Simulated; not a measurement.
**CdTe: a line through a two-coordinate scan**

Aim: follow the energy of CdTe (Cmc2_1, No. 36; 4 atoms in the cell) along one coordinate, stretch along a over the lengths across it, with the other held at volume per atom = 31.93 Å³.

Program: an electronic-structure code. Level of theory: DFT PBE, scalar-relativistic, plane waves, PAW. These are calculated values, not measurements.

1 further run of the same task is left out (set aside as unsound or not needed). Runs told in other sessions of the task aren't counted.

## Step 1: The starting structure

Symmetry: Cmc2_1, No. 36, orthorhombic system. Conventional cell: a = 4.677 Å, b = 8.094 Å, c = 7.667 Å, α = 90.00°, β = 90.00°, γ = 90.00°. Cd (site symmetry m) is surrounded by 4 Te at 2.86 to 2.87 Å. Te (site symmetry m) is surrounded by 4 Cd at 2.86 to 2.87 Å.

Coordinates:

```cif
data_structure
_symmetry_space_group_name_H-M 'P 1'
_symmetry_Int_Tables_number 1
_cell_length_a 4.6740
_cell_length_b 4.6740
_cell_length_c 7.6672
_cell_angle_alpha 90.000
_cell_angle_beta 90.000
_cell_angle_gamma 119.959
_cell_volume 145.12
loop_
_atom_site_label
_atom_site_type_symbol
_atom_site_fract_x
_atom_site_fract_y
_atom_site_fract_z
_atom_site_occupancy
Cd1 Cd 0.83371 0.16629 0.00024 1
Cd2 Cd 0.16629 0.83371 0.50024 1
Te1 Te 0.16710 0.83290 0.87476 1
Te2 Te 0.83290 0.16710 0.37476 1
```

It goes back to an entry of the Materials Project, which need not be the stable form.

This cell was relaxed beforehand with the same method: volume 36.28 Å³/atom, gap on the mesh 0.61 eV.

## Step 2: What is varied

The energy is mapped over volume and the cell's shape.

- volume per atom: 5 values from 31.93 to 40.63 Å³
- stretch along a over the lengths across it, relative to the relaxed cell: 5 values from 0.923 to 1.083

Nothing else is relaxed (fractional coordinates fixed). Energies count from the relaxed crystal. Points are written as (first, second).

## Step 3: The run at (31.93 Å³, 0.923)

input.yaml reads:

```yaml
crystal:
  lattice:
    - [2.1243602814, -3.9831396312, 0.0]
    - [2.1243602814, 3.9831396312, 0.0]
    - [0.0, 0.0, 7.5463058638]
  atoms:
    - { symbol: Cd, position: [0.8337059761, 0.1662940239, 0.0002364396] }
    - { symbol: Cd, position: [0.1662940239, 0.8337059761, 0.5002364396] }
    - { symbol: Te, position: [0.1671022571, 0.8328977429, 0.8747635604] }
    - { symbol: Te, position: [0.8328977429, 0.1671022571, 0.3747635604] }
basis:
  ecutwfc: 420
kpoints:
  mp_grid: { grid: [8, 8, 4] }
hamiltonian:
  xc: pbe
  pseudopotentials: { kind: paw, paw: { folder: soft_1 } }
scf:
  occupations: { method: gaussian, width: 0.05 }
output:
  forces: true
  stress: true
  eigenvalues: true
```

Run with:

```sh
> dft run input.yaml --threads 2 --pin off --max-ram 4096MiB --backend cpu --events-out ev --progress --plain --runs-dir out
```

Log (excerpt; [...] marks lines left out):

```text
Warning: RAYON_NUM_THREADS=2 ignored (pool sized by the plan → 2); use --threads N
[...]
Pseudopotentials: kind: paw
Pseudopotential: Cd, paw, valence charge 20, recommended cutoff 420 eV (normal), <dir>
Pseudopotential: Te, paw, valence charge 16, recommended cutoff 420 eV (normal), <dir>
Functional definition: PBE
[...]
Crystal: 4 atoms, lattice volume = 127.708 Å³
Basis set: ecut = 420 eV, 2519 PW (Γ), exchange–correlation on 64×64×108 points (8 copies of the dense FFT grid, shifted against one another)
Bands: 44, of which v1, the nominal top of the filled ones, is band 36 counted from 1 (35 counted from 0)
Symmetry: 4 space group operations
Space group: Cmc21 (ITA 36), of the structure as read, at distance tolerance 5.0e-5 Å
k-points: 63 of 256 (time reversal used)
[...]
SCF iter   1: F=—  HF=-30470.602920 eV  |F-HF|=—  |Δ(HF+E_count)|=         —  Δρ=2.12e-2  dr2=3.96e-1  ethr=3.10e-3  ⟨swp⟩=9.3  Hψ=12395  notcnv=0  defer=15
[...]
SCF iter   8: F=-30470.569857 eV  HF=-30470.569857 eV  |F-HF|=1.43e-7  |Δ(HF+E_count)|=   2.69e-6  Δρ=4.68e-6  dr2=3.91e-8  ethr=1.39e-10  ⟨swp⟩=12.5  Hψ=13976  notcnv=0
[...]
SCF converged after 8 iterations
Free energy (F): -30470.569857 eV
[...]
E sigma→0 (E₀):  -30470.569857 eV
Fermi energy:    8.997469 eV
[...]
--- Forces (eV/Å), atoms counted from 1 ---
  atom   1  Cd     0.00000000    -0.60205921     0.44312007
  atom   2  Cd    -0.00000000     0.60205921     0.44312007
  atom   3  Te    -0.00000000     0.68850393    -0.44311686
  atom   4  Te     0.00000000    -0.68850393    -0.44311686
[...]
--- Stress (GPa, compression-positive) ---
       10.801614      -0.000000       0.000000
       -0.000000       4.828625      -0.000000
        0.000000      -0.000000       3.648434
  P = ⅓ Tr σ = 6.4262 GPa (64.262 kbar)
--- Band table (eV; the first three rows and the last of 63) ---
[...]
```

Run time: 33 s. Hardware: 2 threads of Arm Neoverse N1, shared host; peak memory 0.52 GiB.

On the map this point reads 107 meV/atom.

## Step 4: The run at (31.93 Å³, 0.961)

input.yaml: that of step 3 with these lines changed.

```diff
@@ -2,5 +2,5 @@
   lattice:
-    - [2.1243602814, -3.9831396312, 0.0]
-    - [2.1243602814, 3.9831396312, 0.0]
-    - [0.0, 0.0, 7.5463058638]
+    - [2.1818199042, -3.9303404216, 0.0]
+    - [2.1818199042, 3.9303404216, 0.0]
+    - [0.0, 0.0, 7.446274476]
   atoms:
```

Run with:

```sh
> dft run input.yaml --threads 2 --pin off --max-ram 4096MiB --backend cpu --events-out ev --progress --plain --runs-dir out
```

Log (excerpt; [...] marks lines left out):

```text
Warning: RAYON_NUM_THREADS=2 ignored (pool sized by the plan → 2); use --threads N
[...]
[... 4 set-up lines as earlier in the session ...]
[...]
Crystal: 4 atoms, lattice volume = 127.708 Å³
Basis set: ecut = 420 eV, 2523 PW (Γ), exchange–correlation on 64×64×100 points (8 copies of the dense FFT grid, shifted against one another)
Bands: 44, of which v1, the nominal top of the filled ones, is band 36 counted from 1 (35 counted from 0)
[... 2 set-up lines as earlier in the session ...]
k-points: 63 of 256 (time reversal used)
[...]
SCF iter   1: F=—  HF=-30470.703983 eV  |F-HF|=—  |Δ(HF+E_count)|=         —  Δρ=2.12e-2  dr2=3.90e-1  ethr=3.10e-3  ⟨swp⟩=9.4  Hψ=12397  notcnv=0  defer=14
[...]
SCF iter   8: F=-30470.674230 eV  HF=-30470.674230 eV  |F-HF|=1.13e-7  |Δ(HF+E_count)|=   2.33e-6  Δρ=4.30e-6  dr2=3.33e-8  ethr=1.39e-10  ⟨swp⟩=12.7  Hψ=13773  notcnv=0
[...]
SCF converged after 8 iterations
Free energy (F): -30470.674230 eV
[...]
E sigma→0 (E₀):  -30470.674230 eV
Fermi energy:    8.957191 eV
[...]
--- Forces (eV/Å), atoms counted from 1 ---
  atom   1  Cd     0.00000000    -0.29724744     0.22999920
  atom   2  Cd    -0.00000000     0.29724744     0.22999920
  atom   3  Te    -0.00000000     0.34320477    -0.22999326
  atom   4  Te     0.00000000    -0.34320477    -0.22999326
[...]
--- Stress (GPa, compression-positive) ---
        8.304855      -0.000000       0.000000
       -0.000000       5.343766      -0.000000
        0.000000      -0.000000       4.760253
  P = ⅓ Tr σ = 6.1363 GPa (61.363 kbar)
--- Band table (eV; the first three rows and the last of 63) ---
[...]
```

It took 31 s on 2 threads of Arm Neoverse N1, shared host; peak memory 0.51 GiB.

That is 81 meV/atom from the zero.

## Step 5: Grid point (31.93 Å³, 1.000)

input.yaml: that of step 4 with these lines changed.

```diff
@@ -2,5 +2,5 @@
   lattice:
-    - [2.1818199042, -3.9303404216, 0.0]
-    - [2.1818199042, 3.9303404216, 0.0]
-    - [0.0, 0.0, 7.446274476]
+    - [2.240923541, -3.8781633528, 0.0]
+    - [2.240923541, 3.8781633528, 0.0]
+    - [0.0, 0.0, 7.3474217727]
   atoms:
```

Run with:

```sh
> dft run input.yaml --threads 2 --pin off --max-ram 4096MiB --backend cpu --events-out ev --progress --plain --runs-dir out
```

Log (excerpt; [...] marks lines left out):

```text
Warning: RAYON_NUM_THREADS=2 ignored (pool sized by the plan → 2); use --threads N
[...]
[... 4 set-up lines as earlier in the session ...]
[...]
Crystal: 4 atoms, lattice volume = 127.708 Å³
Basis set: ecut = 420 eV, 2539 PW (Γ), exchange–correlation on 60×60×100 points (8 copies of the dense FFT grid, shifted against one another)
Bands: 44, of which v1, the nominal top of the filled ones, is band 36 counted from 1 (35 counted from 0)
[... 2 set-up lines as earlier in the session ...]
k-points: 63 of 256 (time reversal used)
[...]
SCF iter   1: F=—  HF=-30470.736987 eV  |F-HF|=—  |Δ(HF+E_count)|=         —  Δρ=2.12e-2  dr2=3.88e-1  ethr=3.10e-3  ⟨swp⟩=9.6  Hψ=12439  notcnv=0  defer=5
[...]
SCF iter   8: F=-30470.708436 eV  HF=-30470.708436 eV  |F-HF|=9.82e-8  |Δ(HF+E_count)|=   2.29e-6  Δρ=4.03e-6  dr2=2.96e-8  ethr=1.39e-10  ⟨swp⟩=12.6  Hψ=13510  notcnv=0
[...]
SCF converged after 8 iterations
Free energy (F): -30470.708436 eV
[...]
E sigma→0 (E₀):  -30470.708436 eV
Fermi energy:    8.916549 eV
[...]
--- Forces (eV/Å), atoms counted from 1 ---
  atom   1  Cd     0.00000000     0.00188942     0.02167400
  atom   2  Cd    -0.00000000    -0.00188942     0.02167400
  atom   3  Te    -0.00000000    -0.00217519    -0.02167388
  atom   4  Te     0.00000000     0.00217519    -0.02167388
[...]
--- Stress (GPa, compression-positive) ---
        6.018931       0.000000       0.000000
        0.000000       6.041815       0.000000
        0.000000       0.000000       6.068231
  P = ⅓ Tr σ = 6.0430 GPa (60.430 kbar)
--- Band table (eV; the first three rows and the last of 63) ---
[...]
```

Wall time 29 s (2 threads of Arm Neoverse N1, shared host); peak memory 0.5 GiB.

That is 73 meV/atom from the zero.

## Step 6: Point (31.93 Å³, 1.041)

input.yaml: that of step 5 with these lines changed.

```diff
@@ -2,5 +2,5 @@
   lattice:
-    - [2.240923541, -3.8781633528, 0.0]
-    - [2.240923541, 3.8781633528, 0.0]
-    - [0.0, 0.0, 7.3474217727]
+    - [2.3016169362, -3.8266883594, 0.0]
+    - [2.3016169362, 3.8266883594, 0.0]
+    - [0.0, 0.0, 7.2498991949]
   atoms:
```

Run with:

```sh
> dft run input.yaml --threads 2 --pin off --max-ram 4096MiB --backend cpu --events-out ev --progress --plain --runs-dir out
```

Log (excerpt; [...] marks lines left out):

```text
Warning: RAYON_NUM_THREADS=2 ignored (pool sized by the plan → 2); use --threads N
[...]
[... 4 set-up lines as earlier in the session ...]
[...]
Crystal: 4 atoms, lattice volume = 127.708 Å³
Basis set: ecut = 420 eV, 2511 PW (Γ), exchange–correlation on 60×60×100 points (8 copies of the dense FFT grid, shifted against one another)
Bands: 44, of which v1, the nominal top of the filled ones, is band 36 counted from 1 (35 counted from 0)
[... 2 set-up lines as earlier in the session ...]
k-points: 63 of 256 (time reversal used)
[...]
SCF iter   1: F=—  HF=-30470.702366 eV  |F-HF|=—  |Δ(HF+E_count)|=         —  Δρ=2.12e-2  dr2=3.89e-1  ethr=3.10e-3  ⟨swp⟩=9.3  Hψ=12364  notcnv=0  defer=15
[...]
SCF iter   8: F=-30470.673047 eV  HF=-30470.673047 eV  |F-HF|=1.08e-7  |Δ(HF+E_count)|=   2.35e-6  Δρ=4.35e-6  dr2=3.43e-8  ethr=1.39e-10  ⟨swp⟩=12.6  Hψ=13463  notcnv=0
[...]
SCF converged after 8 iterations
Free energy (F): -30470.673047 eV
[...]
E sigma→0 (E₀):  -30470.673047 eV
Fermi energy:    8.932790 eV
[...]
--- Forces (eV/Å), atoms counted from 1 ---
  atom   1  Cd     0.00000000     0.29778499    -0.18362396
  atom   2  Cd     0.00000000    -0.29778499    -0.18362396
  atom   3  Te     0.00000000    -0.35025690     0.18361026
  atom   4  Te     0.00000000     0.35025690     0.18361026
[...]
--- Stress (GPa, compression-positive) ---
        3.969464       0.000000       0.000000
        0.000000       6.919954       0.000000
        0.000000       0.000000       7.573851
  P = ⅓ Tr σ = 6.1544 GPa (61.544 kbar)
--- Band table (eV; the first three rows and the last of 63) ---
[...]
```

Wall time 31 s (2 threads of Arm Neoverse N1, shared host); peak memory 0.51 GiB.

Energy on the map's scale: 81 meV/atom.

## Step 7: The run at (31.93 Å³, 1.083)

input.yaml: that of step 6 with these lines changed.

```diff
@@ -2,5 +2,5 @@
   lattice:
-    - [2.3016169362, -3.8266883594, 0.0]
-    - [2.3016169362, 3.8266883594, 0.0]
-    - [0.0, 0.0, 7.2498991949]
+    - [2.3639937065, -3.7758650102, 0.0]
+    - [2.3639937065, 3.7758650102, 0.0]
+    - [0.0, 0.0, 7.1536111975]
   atoms:
```

Run with:

```sh
> dft run input.yaml --threads 2 --pin off --max-ram 4096MiB --backend cpu --events-out ev --progress --plain --runs-dir out
```

Log (excerpt; [...] marks lines left out):

```text
Warning: RAYON_NUM_THREADS=2 ignored (pool sized by the plan → 2); use --threads N
[...]
[... 4 set-up lines as earlier in the session ...]
[...]
Crystal: 4 atoms, lattice volume = 127.708 Å³
Basis set: ecut = 420 eV, 2489 PW (Γ), exchange–correlation on 60×60×96 points (8 copies of the dense FFT grid, shifted against one another)
Bands: 44, of which v1, the nominal top of the filled ones, is band 36 counted from 1 (35 counted from 0)
[... 2 set-up lines as earlier in the session ...]
k-points: 63 of 256 (time reversal used)
[...]
SCF iter   1: F=—  HF=-30470.601086 eV  |F-HF|=—  |Δ(HF+E_count)|=         —  Δρ=2.12e-2  dr2=3.94e-1  ethr=3.10e-3  ⟨swp⟩=9.2  Hψ=12332  notcnv=0  defer=18
[...]
SCF iter   8: F=-30470.569185 eV  HF=-30470.569185 eV  |F-HF|=1.36e-7  |Δ(HF+E_count)|=   2.78e-6  Δρ=4.84e-6  dr2=4.27e-8  ethr=1.39e-10  ⟨swp⟩=12.7  Hψ=13724  notcnv=0
[...]
SCF converged after 8 iterations
Free energy (F): -30470.569185 eV
[...]
E sigma→0 (E₀):  -30470.569185 eV
Fermi energy:    8.924110 eV
[...]
--- Forces (eV/Å), atoms counted from 1 ---
  atom   1  Cd     0.00000000     0.59465428    -0.38894067
  atom   2  Cd     0.00000000    -0.59465428    -0.38894067
  atom   3  Te     0.00000000    -0.70550058     0.38892935
  atom   4  Te    -0.00000000     0.70550058     0.38892935
[...]
--- Stress (GPa, compression-positive) ---
        2.172596       0.000000      -0.000000
        0.000000       7.977565       0.000000
       -0.000000       0.000000       9.280345
  P = ⅓ Tr σ = 6.4768 GPa (64.768 kbar)
--- Band table (eV; the first three rows and the last of 63) ---
[...]
```

It took 30 s on 2 threads of Arm Neoverse N1, shared host; peak memory 0.51 GiB.

On the map this point reads 107 meV/atom.

## Step 8: The line in numbers

| stretch along a over the lengths across it, relative to the relaxed cell | step | energy (meV/atom) | slope (meV/atom per unit) | pressure (GPa) | band gap on the k-mesh (eV) | largest force on an atom (eV/Å) |
| --- | --- | --- | --- | --- | --- | --- |
| 0.923 | 3 | 107 | −945 | 6.43 | 0.72 | 0.82 |
| 0.961 | 4 | 81 | −450 | 6.14 | 0.89 | 0.41 |
| 1.000 | 5 | 73 | 5 | 6.04 | 1.02 | 0.02 |
| 1.041 | 6 | 81 | 418 | 6.15 | 0.98 | 0.40 |
| 1.083 | 7 | 107 | 792 | 6.48 | 0.97 | 0.81 |

Energies count from the relaxed crystal. Slopes come from the forces (and the stress, where the cell changes), not from differences of energies.

**Reading.** The lowest point computed on the line is at 1.000, 73 meV/atom from the zero. Energies and slopes round the minimum, fitted together, put the minimum at 0.9996, with a curvature of about 11000 meV/atom per (unit)². The highest point computed, at 1.083, lies 35 meV/atom above the lowest. This is one cut through a surface in two coordinates; the map's lowest point lies off it. These runs have no spin-orbit coupling; with Te it would split and shift bands.

These are semilocal Kohn-Sham gaps, which aren't the measured quantity. Such gaps usually fall short of the measured ones; spin-orbit coupling, left out here, narrows gaps with Te, so the two errors partly cancel.
